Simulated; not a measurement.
# SbBr3: reading failed and doubtful runs

Aim: try 3 inputs for SbBr3 as typed, read how each ends, and find what has to change.

The runs use an electronic-structure code, Gaussian basis; the settings change from run to run.

1 further run of the same task is left out (for a known fault of the program).

### 1 The molecule

The geometry comes from an earlier relaxation with PBE0-D4 in a triple-zeta def2 set; it is a stationary point. Sb takes a core potential in def2 sets; no spin-orbit term is included.

SMILES `[Br][Sb]([Br])[Br]`, 4 atoms, charge 0, spin multiplicity 1.

Atoms are counted from 1 here; the program's logs count them from 0.

Bond lengths: Br1–Sb2 2.497 Å, Sb2–Br3 2.497 Å, Sb2–Br4 2.497 Å. Angles: Br1–Sb2–Br3 98.5°, Br1–Sb2–Br4 98.5°, Br3–Sb2–Br4 98.5°.

### 2 Try 1

File in.yaml:

```yaml
crystal:
  periodic: [false, false, false]
  atoms:
    - {symbol: Br, position_ang: [0.903019, 0.587175, 1.924183]}
    - {symbol: Sb, position_ang: [-0.847635, -0.135972, 0.296401]}
    - {symbol: Br, position_ang: [0.387752, -2.036094, -0.752773]}
    - {symbol: Br, position_ang: [-0.443125, 1.584880, -1.467811]}
basis:
  gaussian: {orbitals: LANL2DZ}
hamiltonian: {xc: {name: RPBE}, dispersion: d4}
output: {forces: true}
```

Started as:

```sh
dft run in.yaml --threads 4 --pin off --events-out ev --progress --plain --max-ram 10444MiB
```

Log:

```text
Error: <dir> can't be read: No such file or directory (os error 2)
```

Wall time 0.05 s (4 threads of Intel Xeon 6975P-C, shared host).

**Diagnosis.** Nothing was computed: the input was turned down at the start. The line that matters: «<dir> can't be read: No such file or directory (os error 2)» No basis of that name is known. What to do: name a listed orbital basis.

### 3 Try 2

File in.yaml:

```yaml
crystal:
  periodic: [false, false, false]
  atoms:
    - {symbol: Br, position_ang: [0.903019, 0.587175, 1.924183]}
    - {symbol: Sb, position_ang: [-0.847635, -0.135972, 0.296401]}
    - {symbol: Br, position_ang: [0.387752, -2.036094, -0.752773]}
    - {symbol: Br, position_ang: [-0.443125, 1.584880, -1.467811]}
basis:
  gaussian: {orbitals: STO-3G}
magnetization: {spin_polarized: true, initial_magnetization: 2}
hamiltonian: {xc: {name: HF}}
correlation: {method: mp2, frozen_orbitals: {Br: 9}}
accuracy: high
output: {forces: true}
```

The command is unchanged.

Log:

```text
Functional definition: HF
  name "HF"
  cite "Fock, Z. Phys. 61, 126 (1930) doi:10.1007/BF01340294"
  parent pbe
  exchange = exact_x
  correlation = 0
Error: "frozen_orbitals" has no count for Sb
```

It took 0.05 s on 4 threads of Intel Xeon 6975P-C, shared host.

**Diagnosis.** Refused before any calculation. Frozen orbitals are typed for one element alone, and the program wants a count for each. It also asks for charge 0 and multiplicity 3, another species or state than the molecule above. Cure: leave frozen_orbitals out, or give every element a count that its core really has, and set charge and spin to those of the species named.

### 4 Try 3

File in.yaml:

```yaml
crystal:
  periodic: [true, true, true]
  atoms:
    - {symbol: Br, position_ang: [0.903019, 0.587175, 1.924183]}
    - {symbol: Sb, position_ang: [-0.847635, -0.135972, 0.296401]}
    - {symbol: Br, position_ang: [0.387752, -2.036094, -0.752773]}
    - {symbol: Br, position_ang: [-0.443125, 1.584880, -1.467811]}
basis:
  gaussian: {orbitals: def2-TZVPD}
hamiltonian: {xc: {name: wB97}}
output: {forces: true}
```

Launched as before.

Log:

```text
Error: YAML parse error: error: line 2 column 3: crystal: missing field `lattice` (a structure is typed as `lattice` and `atoms`, a molecule's as `atoms` in Å alone, or read from a run's directory, `checkpoint`)
 --> <input>:2:3
  |
1 | crystal:
2 |   periodic: [true, true, true]
  |   ^ crystal: missing field `lattice` (a structure is typed as `lattice` and `atoms`, a molecule's as `atoms` in Å alone, or read from a run's directory, `checkpoint`)
3 |   atoms:
4 |     - {symbol: Br, position_ang: [0.903019, 0.587175, 1.924183]}
  |
```

Run time: 0.05 s. Hardware: 4 threads of Intel Xeon 6975P-C, shared host.

Diagnosis: Refused before any calculation. The molecule is marked periodic without a cell. Fix: set periodic to false, or give a lattice.

### 5 How the tries ended

```
try            level    ended                                                                                    cause    time
  1     RPBE/LANL2DZ  refused                                                           no basis of that name is known  0.05 s
  2       MP2/STO-3G  refused  frozen orbitals are typed for one element alone, and the program wants a count for each  0.05 s
  3  wB97/def2-TZVPD  refused                                           the molecule is marked periodic without a cell  0.05 s
```

3 refused. A refusal costs next to no computing time.
